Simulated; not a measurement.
**MgNi3Se4: what a guessed cell relaxes into**

Aim: relax a trial structure of MgNi3Se4 and see where it ends.

Program: an electronic-structure code. Level of theory: DFT PBE, scalar-relativistic, plane waves, PAW. These are calculated values, not measurements.

### Step 1. The starting structure

The structure is cubic, space group Pm-3m (No. 221). Conventional cell: a = 5.431 Å, b = 5.431 Å, c = 5.431 Å, α = 90.00°, β = 90.00°, γ = 90.00°. Mg (site symmetry m-3m) has 6 Se at 2.72 Å as nearest neighbours. Around Ni (site symmetry 4/mmm) lie 6 Se at 2.72 Å. Se (site symmetry 4/mmm) is surrounded by 2 Mg at 2.72 Å and 4 Ni at 2.72 Å. Around Se (site symmetry m-3m) lie 6 Ni at 2.72 Å.

As a file:

```xyz
8
Lattice="5.4307 0.0000 0.0000 0.0000 5.4307 0.0000 0.0000 0.0000 5.4307" Properties=species:S:1:pos:R:3 pbc="T T T"
Mg    2.7154    2.7154    2.7154
Ni    0.0000    0.0000    2.7154
Ni    2.7154    0.0000    0.0000
Ni    0.0000    2.7154    0.0000
Se    2.7154    2.7154    0.0000
Se    0.0000    2.7154    2.7154
Se    2.7154    0.0000    2.7154
Se    0.0000    0.0000    0.0000
```

The start is an ordering of an alloy on its end members' structure types: elements ordered on the sites of the MgSe type, Ni/Mg on Mg (Pm-3m, No. 221).

### Step 2. A first look at the guess

input.yaml

```yaml
crystal:
  lattice:
    - [5.43072397, 0.0, 0.0]
    - [0.0, 5.43072397, 0.0]
    - [0.0, 0.0, 5.43072397]
  atoms:
    - { symbol: Mg, position: [0.5, 0.5, 0.5] }
    - { symbol: Ni, position: [0.0, 0.0, 0.5], spin: 2.0 }
    - { symbol: Ni, position: [0.5, 0.0, 0.0], spin: 2.0 }
    - { symbol: Ni, position: [0.0, 0.5, 0.0], spin: 2.0 }
    - { symbol: Se, position: [0.5, 0.5, 0.0] }
    - { symbol: Se, position: [0.0, 0.5, 0.5] }
    - { symbol: Se, position: [0.5, 0.0, 0.5] }
    - { symbol: Se, position: [0.0, 0.0, 0.0] }
basis:
  ecutwfc: 420
kpoints:
  mp_grid: { grid: [4, 4, 4] }
hamiltonian:
  xc: pbe
scf:
  occupations: { method: gaussian, width: 0.1 }
  lower_state_search: "off"
output:
  forces: true
  stress: true
  eigenvalues: true
  populations: true
magnetization:
  spin_polarized: true
```

Run with:

```console
$ dft run input.yaml --threads 1 --pin off --max-ram 2560MiB --backend cpu --events-out ev --progress --plain --runs-dir out
```

What it wrote, cut to the lines that bear on the results:

```text
Warning: RAYON_NUM_THREADS=1 ignored (pool sized by the plan → 1); use --threads N
[...]
Pseudopotentials: kind: paw
Pseudopotential: Mg, paw, valence charge 10, recommended cutoff 420 eV (normal), Mg.paw
Pseudopotential: Ni, paw, valence charge 18, recommended cutoff 420 eV (normal), Ni.paw
Pseudopotential: Se, paw, valence charge 16, recommended cutoff 420 eV (normal), Se.paw
Functional definition: PBE
[...]
Crystal: 8 atoms, lattice volume = 160.167 Å³
Basis set: ecut = 420 eV, 3119 PW (Γ), exchange–correlation on 80×80×80 points (8 copies of the dense FFT grid, shifted against one another)
Bands: 81, of which v1, the nominal top of the filled ones, is band 64 counted from 1 (63 counted from 0)
Symmetry: 48 space group operations
Space group: Pm-3m (ITA 221), of the structure as read, at distance tolerance 5.4e-5 Å
Magnetic group: BNS 221.92 (UNI 1594), of the structure as read, at distance tolerance 5.4e-5 Å
k-points: 10 of 64
[...]
Starting moments: Σ|m| = 6 μB on 3 of 8 sites
[...]
SCF iter   1: F=—  HF=-41332.446376 eV  |F-HF|=—  |Δ(HF+E_count)|=         —  Δρ=2.49e-1 (↑3.53e-2 ↓2.49e-1)  dr2=9.37e1  dr2_m=1.99e1  M=0.516 μB ∫|m|=0.675 μB  β_m=0.30  ethr=3.10e-3  ⟨swp⟩=5.6  Hψ=5443  notcnv=0  defer=5
[...]
spin=Collinear: Kerker preconditioning applied to the charge; magnetization (m = ρ↑ − ρ↓) channel mixes plain (no charge-response kernel on spin).
[...]
an eigenvalue changed by more than its tolerance at an iteration that met the thresholds in force, so the SCF went on 1 time: the last check found none over its tolerance
Magnetization: 1.4358 μB (64.7179 up, 63.2821 down)
Absolute magnetization: 1.4381 μB (∫|ρ↑−ρ↓|, with the PAW one-centre terms)
Spin contamination: 0.0369 ħ² per cell (⟨S²⟩ above its minimum at these occupations)
[...]
Free energy (F): -41320.857796 eV
[...]
E sigma→0 (E₀):  -41320.843398 eV
Entropy (-TS):   -0.028796 eV (-3.599 meV/atom)
Fermi energy:    9.230030 eV
[...]
--- Forces (eV/Å), atoms counted from 1 ---
  atom   1  Mg     0.00000000    -0.00000000     0.00000000
  atom   2  Ni     0.00000000     0.00000000    -0.00000000
  atom   3  Ni    -0.00000000    -0.00000000    -0.00000000
  atom   4  Ni     0.00000000    -0.00000000     0.00000000
  atom   5  Se     0.00000000     0.00000000     0.00000000
  atom   6  Se    -0.00000000    -0.00000000     0.00000000
  atom   7  Se    -0.00000000    -0.00000000    -0.00000000
  atom   8  Se    -0.00000000     0.00000000     0.00000000
[...]
--- Stress (GPa, compression-positive) ---
      -10.520166       0.000000       0.000000
       -0.000000     -10.520166       0.000000
       -0.000000       0.000000     -10.520166
  P = ⅓ Tr σ = -10.5202 GPa (-105.202 kbar)
--- Band table (eV; the first three rows and the last of 20) ---
[...]
--- Löwdin populations: 8 sites ---
  site symbol       q [e]    m [muB]
     0     Mg      8.5679     0.0007
     1     Ni     17.4190     0.4221
     2     Ni     17.4190     0.4221
     3     Ni     17.4190     0.4221
     4     Se     16.7167     0.0313
     5     Se     16.7167     0.0313
     6     Se     16.7167     0.0313
     7     Se     16.4536     0.0562
  spilling = 0.004464 (of n_electrons = 128.000000)
```

It took 63 s on 1 thread of Intel Xeon at 2.50GHz (Skylake/Cascade Lake), shared host; peak memory 0.63 GiB.

Per atom:

| atom | moment in the atom's sphere (μB) | Löwdin electrons |
| --- | --- | --- |
| Mg1 | 0.00 | 8.57 |
| Ni2 | 0.44 | 17.42 |
| Ni3 | 0.44 | 17.42 |
| Ni4 | 0.44 | 17.42 |
| Se5 | 0.01 | 16.72 |
| Se6 | 0.01 | 16.72 |
| Se7 | 0.01 | 16.72 |
| Se8 | 0.02 | 16.45 |

The Löwdin counts miss 0.57 of the 128 electrons, which the atomic orbitals do not span, so they are no charges.

The probe gives pressure -10.5 GPa, largest force 0.00 eV/Å, gap on this mesh none (metal). A guess like this is first relaxed loosely on the coarse mesh.

### Step 3. Coarse relaxation

Changes to input.yaml since step 2:

```diff
@@ -30 +30,6 @@
   spin_polarized: true
+relax:
+  adjacent_minimum: "off"
+  f_tol: 0.04
+  max_steps: 70
+  cell: { stress_tol: 0.4 }
```

Run with:

```console
$ dft run input.yaml --threads 1 --pin off --max-ram 2560MiB --backend cpu --events-out ev --progress --plain --runs-dir out
```

What it wrote:

```text
Warning: RAYON_NUM_THREADS=1 ignored (pool sized by the plan → 1); use --threads N
Engine: dft, x86_64-unknown-linux-gnu
[... 5 set-up lines as earlier in the session ...]
  parameter kappa = 0.804
  parameter beta = 0.06672455060314922
  exchange = pbe_x(kappa = kappa, mu = beta*pi^2/3)
  correlation = pbe_c(beta = beta)
Crystal: 8 atoms, lattice volume = 160.167 Å³
Basis set: ecut = 420 eV, 3119 PW (Γ), exchange–correlation on 80×80×80 points (8 copies of the dense FFT grid, shifted against one another)
Bands: 81, of which v1, the nominal top of the filled ones, is band 64 counted from 1 (63 counted from 0)
[... 2 set-up lines as earlier in the session ...]
Magnetic group: BNS 221.92 (UNI 1594), of the structure as read, at distance tolerance 5.4e-5 Å
k-points: 10 of 64
Non-local potential: Mg, projectors of the file, l = 0: 3, l = 1: 2, l = 2: 1
Non-local potential: Ni, projectors of the file, l = 0: 3, l = 1: 2, l = 2: 3, l = 3: 1
Non-local potential: Se, projectors of the file, l = 0: 2, l = 1: 2, l = 2: 3, l = 3: 1
PAW form: soft (Blöchl's): semilocal exchange-correlation on the pseudo side does not see the compensation charge
PAW one-centre angular grid: Mg, 110 points (default); XC on 64 Gauss nodes
PAW one-centre angular grid: Ni, 590 points (default); XC on 64 Gauss nodes
PAW one-centre angular grid: Se, 590 points (default); XC on 64 Gauss nodes
Initial density: superposition of atomic densities (chi_scale 0.1, normalization cell, long waves kept (reshape's long-wave potential 0.02 eV rms))
Starting moments: Σ|m| = 6 μB on 3 of 8 sites
Initial wavefunctions: pseudopotential atomic-orbital guess
Functional: x = pbe(κ = 0.804, μ = 0.2195149727645171), c = pbe(β = 0.06672455060314922)
SCF iter   1: F=—  HF=-41332.446376 eV  |F-HF|=—  |Δ(HF+E_count)|=         —  Δρ=2.49e-1 (↑3.53e-2 ↓2.49e-1)  dr2=9.37e1  dr2_m=1.99e1  M=0.516 μB ∫|m|=0.675 μB  β_m=0.30  ethr=3.10e-3  ⟨swp⟩=5.6  Hψ=5443  notcnv=0  defer=5
preconditioner: auto → Kerker (q_TF=auto, 2.628 Å⁻¹)  [metal: Δε(μ)=0.029 eV  Ē_g=10.216 eV  σ=0.100 eV  W_gap=0.16  n_scr=56 (ndim 8)  ℏωp=22.0 eV  f_vac=0.000  D(μ)=5.40/eV (n_scr^D=32)]
spin=Collinear: Kerker preconditioning applied to the charge; magnetization (m = ρ↑ − ρ↓) channel mixes plain (no charge-response kernel on spin).
SCF iter   2: F=—  HF=-41321.771920 eV  |F-HF|=—  |Δ(HF+E_count)|=    1.07e1  Δρ=8.54e-2 (↑8.54e-2 ↓2.87e-2)  dr2=6.52e0  dr2_m=2.74e0  M=4.125 μB ∫|m|=4.156 μB  β_m=0.30  ethr=3.10e-3  ⟨swp⟩=3.8  Hψ=3741  notcnv=0  defer=206
Mixer restart at iter 2: flushing history
spin-set hold released at iteration 2 (the charge has settled, or the pull on large starting moments outlasts its swing): the magnetisation degrees of freedom join the quasi-Newton model from the next iteration; the mixer history was flushed
SCF iter   3: F=—  HF=-41321.069736 eV  |F-HF|=—  |Δ(HF+E_count)|=   7.02e-1  Δρ=1.07e-1 (↑3.98e-2 ↓1.07e-1)  dr2=8.73e0  dr2_m=7.53e0  M=1.939 μB ∫|m|=2.012 μB  β_m=0.35  ethr=3.10e-3  ⟨swp⟩=2.6  Hψ=3273  notcnv=0  defer=209
SCF iter   4: F=—  HF=-41320.660004 eV  |F-HF|=—  |Δ(HF+E_count)|=   4.10e-1  Δρ=5.18e-2 (↑5.18e-2 ↓3.14e-2)  dr2=7.64e-1  dr2_m=2.18e0  M=2.427 μB ∫|m|=2.510 μB  β_m=0.17  ethr=3.10e-3  ⟨swp⟩=2.4  Hψ=2292  notcnv=0  defer=202
SCF iter   5: F=—  HF=-41320.793916 eV  |F-HF|=—  |Δ(HF+E_count)|=   1.34e-1  Δρ=4.01e-2 (↑4.01e-2 ↓1.75e-2)  dr2=7.61e-1  dr2_m=9.89e-1  M=2.146 μB ∫|m|=2.242 μB  β_m=0.41  ethr=5.97e-4  ⟨swp⟩=2.0  Hψ=1814  notcnv=0  defer=202
SCF iter   6: F=—  HF=-41320.860400 eV  |F-HF|=—  |Δ(HF+E_count)|=   6.65e-2  Δρ=7.44e-3 (↑7.44e-3 ↓5.59e-3)  dr2=1.79e-1  dr2_m=6.85e-3  M=1.652 μB ∫|m|=1.685 μB  β_m=0.63  ethr=5.94e-4  ⟨swp⟩=2.5  Hψ=2391  notcnv=0  defer=202
SCF iter   7: F=—  HF=-41320.853637 eV  |F-HF|=—  |Δ(HF+E_count)|=   6.76e-3  Δρ=2.10e-3 (↑1.75e-3 ↓2.10e-3)  dr2=6.38e-3  dr2_m=3.48e-3  M=1.577 μB ∫|m|=1.589 μB  β_m=0.82  ethr=1.40e-4  ⟨swp⟩=1.9  Hψ=2010  notcnv=0  defer=198
SCF iter   8: F=—  HF=-41320.857005 eV  |F-HF|=—  |Δ(HF+E_count)|=   3.37e-3  Δρ=1.13e-3 (↑6.47e-4 ↓1.13e-3)  dr2=1.24e-3  dr2_m=8.12e-4  M=1.530 μB ∫|m|=1.537 μB  β_m=0.90  ethr=4.99e-6  ⟨swp⟩=2.0  Hψ=1888  notcnv=0  defer=198
SCF iter   9: F=—  HF=-41320.857711 eV  |F-HF|=—  |Δ(HF+E_count)|=   7.05e-4  Δρ=5.35e-4 (↑3.24e-4 ↓5.35e-4)  dr2=1.66e-4  dr2_m=2.35e-4  M=1.499 μB ∫|m|=1.505 μB  β_m=0.88  ethr=9.70e-7  ⟨swp⟩=2.1  Hψ=2410  notcnv=0  defer=198
SCF iter  10: F=—  HF=-41320.857809 eV  |F-HF|=—  |Δ(HF+E_count)|=   9.83e-5  Δρ=3.43e-4 (↑2.27e-4 ↓3.43e-4)  dr2=3.18e-5  dr2_m=1.13e-4  M=1.480 μB ∫|m|=1.486 μB  β_m=0.94  ethr=1.30e-7  ⟨swp⟩=2.0  Hψ=2530  notcnv=0  defer=198
SCF iter  11: F=—  HF=-41320.857868 eV  |F-HF|=—  |Δ(HF+E_count)|=   5.94e-5  Δρ=2.96e-4 (↑7.98e-5 ↓2.96e-4)  dr2=6.75e-5  dr2_m=4.75e-5  M=1.462 μB ∫|m|=1.468 μB  β_m=0.97  ethr=2.49e-8  ⟨swp⟩=2.0  Hψ=2574  notcnv=0  defer=198
SCF iter  12: F=—  HF=-41320.857793 eV  |F-HF|=—  |Δ(HF+E_count)|=   7.57e-5  Δρ=9.73e-5 (↑4.78e-5 ↓9.73e-5)  dr2=1.72e-5  dr2_m=3.59e-6  M=1.444 μB ∫|m|=1.450 μB  β_m=0.98  ethr=2.49e-8  ⟨swp⟩=2.0  Hψ=2579  notcnv=0  defer=198
SCF iter  13: F=—  HF=-41320.857796 eV  |F-HF|=—  |Δ(HF+E_count)|=   3.70e-6  Δρ=2.83e-5 (↑1.10e-5 ↓2.83e-5)  dr2=2.12e-6  dr2_m=2.84e-7  M=1.438 μB ∫|m|=1.444 μB  β_m=0.94  ethr=1.35e-8  ⟨swp⟩=2.0  Hψ=2387  notcnv=0  defer=198
SCF iter  14: F=—  HF=-41320.857797 eV  |F-HF|=—  |Δ(HF+E_count)|=   5.87e-7  Δρ=4.24e-5 (↑3.37e-5 ↓4.24e-5)  dr2=6.72e-6  dr2_m=6.06e-8  M=1.437 μB ∫|m|=1.444 μB  β_m=0.94  ethr=1.65e-9  ⟨swp⟩=2.0  Hψ=2712  notcnv=0  defer=198
SCF iter  15: F=—  HF=-41320.857796 eV  |F-HF|=—  |Δ(HF+E_count)|=   8.21e-7  Δρ=1.81e-5 (↑4.55e-6 ↓1.81e-5)  dr2=5.37e-7  dr2_m=1.58e-7  M=1.438 μB ∫|m|=1.444 μB  β_m=0.97  ethr=1.65e-9  ⟨swp⟩=2.3  Hψ=2684  notcnv=0  defer=198
SCF iter  16: F=—  HF=-41320.857796 eV  |F-HF|=—  |Δ(HF+E_count)|=   5.81e-8  Δρ=7.39e-6 (↑1.63e-6 ↓7.39e-6)  dr2=1.42e-7  dr2_m=1.97e-8  M=1.436 μB ∫|m|=1.443 μB  β_m=0.99  ethr=4.20e-10  ⟨swp⟩=2.0  Hψ=1851  notcnv=0  defer=198
iter 17 did not close the SCF: its close was put off until two iterations running show no level that it waits for move by more than its bar (scf_convergence_deferred on its scf_iter line)
SCF iter  17: F=-41320.857796 eV  HF=-41320.857796 eV  |F-HF|=3.59e-8  |Δ(HF+E_count)|=   2.01e-8  Δρ=2.47e-6 (↑2.47e-6 ↓2.30e-6)  dr2=3.38e-8  dr2_m=4.32e-11  M=1.436 μB ∫|m|=1.442 μB  β_m=0.86  ethr=7.81e-11  ⟨swp⟩=10.1  Hψ=7717  notcnv=0
iter 18 did not close the SCF: its close was put off until two iterations running show no level that it waits for move by more than its bar (scf_convergence_deferred on its scf_iter line)
SCF iter  18: F=-41320.857796 eV  HF=-41320.857796 eV  |F-HF|=2.79e-9  |Δ(HF+E_count)|=   3.90e-9  Δρ=1.84e-6 (↑7.03e-7 ↓1.84e-6)  dr2=4.62e-9  dr2_m=1.31e-9  M=1.436 μB ∫|m|=1.442 μB  β_m=0.93  ethr=2.64e-11  ⟨swp⟩=2.0  Hψ=4775  notcnv=0
SCF iter  19: F=-41320.857796 eV  HF=-41320.857796 eV  |F-HF|=1.82e-10  |Δ(HF+E_count)|=  6.84e-10  Δρ=3.61e-7 (↑1.74e-7 ↓3.61e-7)  dr2=3.33e-10  dr2_m=5.01e-11  M=1.436 μB ∫|m|=1.442 μB  ethr=3.61e-12  ⟨swp⟩=1.9  Hψ=4364  notcnv=0
SCF 1 converged in 19 iterations: F = -41320.857796 eV  dr2 = 3.33e-10
relax step   1: F+E_penalty+E_count = -41320.85779616 eV  Δ(F+E_penalty+E_count) = +0.000e0 eV  max|allowed force component| = 3.711e-29 eV/Å  Δτ_max = 0.0000 Å  P = -10.520 GPa  Ω = 160.167 Å³  (19 SCF iters, dr2 threshold 1.00e-7 eV, accepted)
[... 26 lines left out ...]
relax step   2: F+E_penalty+E_count = -41321.85054902 eV  Δ(F+E_penalty+E_count) = -9.928e-1 eV  max|allowed force component| = 1.220e-28 eV/Å  Δτ_max = 0.0000 Å  P = -2.207 GPa  Ω = 137.866 Å³  energy of the carried Pulay correction = +3.429e-3 eV  (13 SCF iters, dr2 threshold 8.00e-7 eV, accepted)
[... 19 lines left out ...]
relax step   3: F+E_penalty+E_count = -41321.87119420 eV  Δ(F+E_penalty+E_count) = -2.065e-2 eV  max|allowed force component| = 1.631e-28 eV/Å  Δτ_max = 0.0000 Å  P = +1.024 GPa  Ω = 132.959 Å³  energy of the carried Pulay correction = +4.254e-3 eV  (12 SCF iters, dr2 threshold 8.00e-7 eV, accepted)
[... 19 lines left out ...]
relax step   4: F+E_penalty+E_count = -41321.87550939 eV  Δ(F+E_penalty+E_count) = -4.315e-3 eV  max|allowed force component| = 9.088e-30 eV/Å  Δτ_max = 0.0000 Å  P = -0.047 GPa  Ω = 134.476 Å³  energy of the carried Pulay correction = +3.996e-3 eV  (11 SCF iters, dr2 threshold 8.00e-7 eV, accepted)
[... 16 lines left out ...]
relax step   5: F+E_penalty+E_count = -41321.86985670 eV  Δ(F+E_penalty+E_count) = +5.653e-3 eV  max|allowed force component| = 9.055e-30 eV/Å  Δτ_max = 0.0000 Å  P = -0.037 GPa  Ω = 134.476 Å³  stress off target by 3.68e-2 GPa  SCF on the basis re-selected at this cell (its energy is not comparable with the rows above)  (9 SCF iters)
basis re-selected at this cell: Δ(F+E_penalty+E_count) = +5.653e-3 eV, ΔP = +0.011 GPa vs the last step (what re-selecting the basis moved, of the pressure what is left beyond the Pulay correction that the steps carried, after the strain that the cell walked since its last selection, with what the two solves' SCF thresholds leave and, on support functions, any second-order correction that the steps lacked; it is no measure of the basis error at this ecutwfc). The dense FFT grid was sized anew with the basis: this SCF ran on 36×36×36 points, the steps before it on 40×40×40, so part of this shift can come from that change (see relax.cell in the input reference). This SCF's stress stands 3.68e-2 GPa from its target on what of the cell is left free (relax.cell.stress_tol is 4.00e-1 GPa) and its largest allowed force component is 9.06e-30 eV/Å (relax.f_tol is 4.00e-2 eV/Å): within both
SCF converged after 9 iterations
Magnetization: 0.6120 μB (64.3060 up, 63.6940 down)
Absolute magnetization: 0.6123 μB (∫|ρ↑−ρ↓|, with the PAW one-centre terms)
Spin contamination: 0.0048 ħ² per cell (⟨S²⟩ above its minimum at these occupations)
Per-site moments (μB) at R_I (Å): [(0.0004726103044374422, 1.0566769407206915), (0.17793680250940017, 1.0566769407206915), (0.17793680250940017, 1.0566769407206915), (0.1779368025094007, 1.0566769407206915), (0.006785101271858975, 1.0566769407206915), (0.0067851012718589164, 1.0566769407206915), (0.006785101271858541, 1.0566769407206915), (0.015230772431922172, 1.0566769407206915)]
Free energy (F): -41321.869857 eV
Harris-Foulkes:  -41321.869857 eV  (|F-HF|=1.02e-9)
Internal energy: -41321.837040 eV  (E = F + TS)
E sigma→0 (E₀):  -41321.853448 eV
Entropy (-TS):   -0.032817 eV (-4.102 meV/atom)
Fermi energy:    12.007039 eV
--- Per-component energies (eV) ---
  E_band       = -2759.043759
  E_kinetic    = 1401.348806
  E_local      = -22396.240515  (includes V_loc(G=0)·N_el)
  E_nonlocal   = -351.203621
  E_hartree    = 10056.769973
  E_xc         = -697.685082
  E_vxc        = -755.038977  (∫ρ·V_xc dr)
  E_paw        = -12850.768118  (= ΣΔE_a)
  E_vpaw       = -771.445447  (= ΣTr[D̂ρ^β])
  E_aug_tail   = -0.000702  (compensation charges beyond the density's cutoff)
  E_ewald      = -16484.057779
  E_smearing   = -0.032817  (= −TS)
  E_closure    = 0.000000  (closes the sum)
  Σ components = -41321.869857   (vs F -41321.869857, Δ=0.00e0)
--- Forces (eV/Å), atoms counted from 1 ---
  atom   1  Mg     0.00000000     0.00000000     0.00000000
  atom   2  Ni     0.00000000     0.00000000     0.00000000
  atom   3  Ni    -0.00000000    -0.00000000     0.00000000
  atom   4  Ni     0.00000000    -0.00000000    -0.00000000
  atom   5  Se     0.00000000    -0.00000000     0.00000000
  atom   6  Se     0.00000000    -0.00000000     0.00000000
  atom   7  Se     0.00000000     0.00000000    -0.00000000
  atom   8  Se     0.00000000    -0.00000000    -0.00000000
  max |Σ_I F_I| component: 1.17e-29 eV/Å
--- Stress (GPa, compression-positive) ---
       -0.036836      -0.000000       0.000000
       -0.000000      -0.036836      -0.000000
        0.000000      -0.000000      -0.036836
  P = ⅓ Tr σ = -0.0368 GPa (-0.368 kbar)
--- Band table (eV; the first three rows and the last of 20) ---
  k-point 0 ↑: bands = ["-90.8734", "-90.8733", "-90.8733", "-63.5323", "-51.3131", "-51.3131", "-51.3131", "-51.2842", "-51.2842", "-51.2842", "-51.2841", "-51.2841", "-51.2841", "-36.0796", "-36.0796", "-36.0759", "-36.0759", "-36.0759", "-35.8075", "-35.8075", "-35.8066", "-35.8033", "-35.8033", "-35.8033", "-35.7178", "-35.7178", "-35.7178", "-35.7160", "-35.7160", "-35.7160", "-35.6967", "-35.6959", "-35.6959", "-30.2903", "-30.2903", "-30.2903", "-2.7394", "-0.8912", "-0.8028", "-0.8028", "6.3382", "6.3382", "6.3382", "9.2408", "9.2408", "9.2408", "9.3312", "9.3312", "9.3312", "9.9589", "9.9589", "9.9589", "10.2987", "10.2987", "10.4613", "10.5448", "10.5448", "10.5448", "10.8318", "10.8318", "10.9299", "10.9299", "10.9299", "11.0996", "11.4509", "11.4509", "11.4509", "13.1918", "13.1918", "13.6094", "15.2612", "17.2152", "17.2152", "17.2152", "21.1382", "21.1382", "21.1382", "23.2303", "23.9837", "23.9837", "24.4378"]
[... 3 lines left out ...]
--- Relaxed structure (4 steps of the walk, 4 accepted, 1 SCFs on fresh bases) ---
  F+E_penalty+E_count = -41321.86985670 eV   max|allowed force component| = 9.055e-30 eV/Å   (the final SCF, on the basis selected at the relaxed cell)
  cell:  # Å, volume = 134.4760 Å³
    - [5.123282136827595, 2.0061770254033422e-36, 2.0543252740130515e-33]
    - [-2.547844822262281e-34, 5.123282136827596, 0.0]
    - [1.0271626370065257e-33, 0.0, 5.123282136827595]
  atoms:
    - { symbol: Mg, position: [0.5, 0.5, 0.5] }
    - { symbol: Ni, position: [1.7653076357216934e-46, -4.93678647096122e-47, 0.5] }
    - { symbol: Ni, position: [0.5, 3.1617691476363183e-46, -1.65069948495294e-47] }
    - { symbol: Ni, position: [1.2011939160096346e-46, 0.5, 1.0415338535077692e-47] }
    - { symbol: Se, position: [0.5, 0.5, 3.185935534429897e-47] }
    - { symbol: Se, position: [1.2547026655056803e-46, 0.5, 0.5] }
    - { symbol: Se, position: [0.5, 5.293765484900653e-47, 0.5] }
    - { symbol: Se, position: [4.88344985830175e-46, 8.771142955850708e-47, 1.5790997133827467e-47] }
--- Löwdin populations: 8 sites ---
  site symbol       q [e]    m [muB]
     0     Mg      8.5488     0.0007
     1     Ni     17.4518     0.1698
     2     Ni     17.4518     0.1698
     3     Ni     17.4518     0.1698
     4     Se     16.6826     0.0173
     5     Se     16.6826     0.0173
     6     Se     16.6826     0.0173
     7     Se     16.4037     0.0390
  spilling = 0.005032 (of n_electrons = 128.000000)
```

Wall time 4.7 min (1 thread of Intel Xeon at 2.50GHz (Skylake/Cascade Lake), shared host); peak memory 0.64 GiB.

Step by step:

```csv
step,energy from step 1 (eV/cell),largest force component (eV/Å),pressure (GPa),volume (Å³)
1,0.0000,0.0000,-10.52,160.17
2,-0.9928,0.0000,-2.21,137.87
3,-1.0134,0.0000,1.02,132.96
4,-1.0177,0.0000,-0.05,134.48
5,-1.0121,0.0000,-0.04,134.48
```

Step 1 is the start. Step 5 repeats the geometry before it on a plane-wave basis chosen anew for that cell, so its energy need not be comparable with the rows above.

|  | before | after | change |
| --- | --- | --- | --- |
| a (Å) | 5.431 | 5.123 | -5.7 % |
| b (Å) | 5.431 | 5.123 | -5.7 % |
| c (Å) | 5.431 | 5.123 | -5.7 % |
| volume (Å³/atom) | 20.02 | 16.81 | -16.0 % |
| shortest distance (Å) | 2.715 | 2.562 | -5.7 % |
| space group (0.01 Å) | Pm-3m | Pm-3m | same |

The run keeps the 48 symmetry operations of the start, so it could not have lowered the symmetry.

By site:

```
atom  moment in the atom's sphere (μB)  Löwdin electrons
 Mg1                              0.00              8.55
 Ni2                              0.18             17.45
 Ni3                              0.18             17.45
 Ni4                              0.18             17.45
 Se5                              0.01             16.68
 Se6                              0.01             16.68
 Se7                              0.01             16.68
 Se8                              0.02             16.40
```

The Löwdin counts miss 0.64 of the 128 electrons, which the atomic orbitals do not span, so they are no charges.

(Continued in part 2 of 2.)
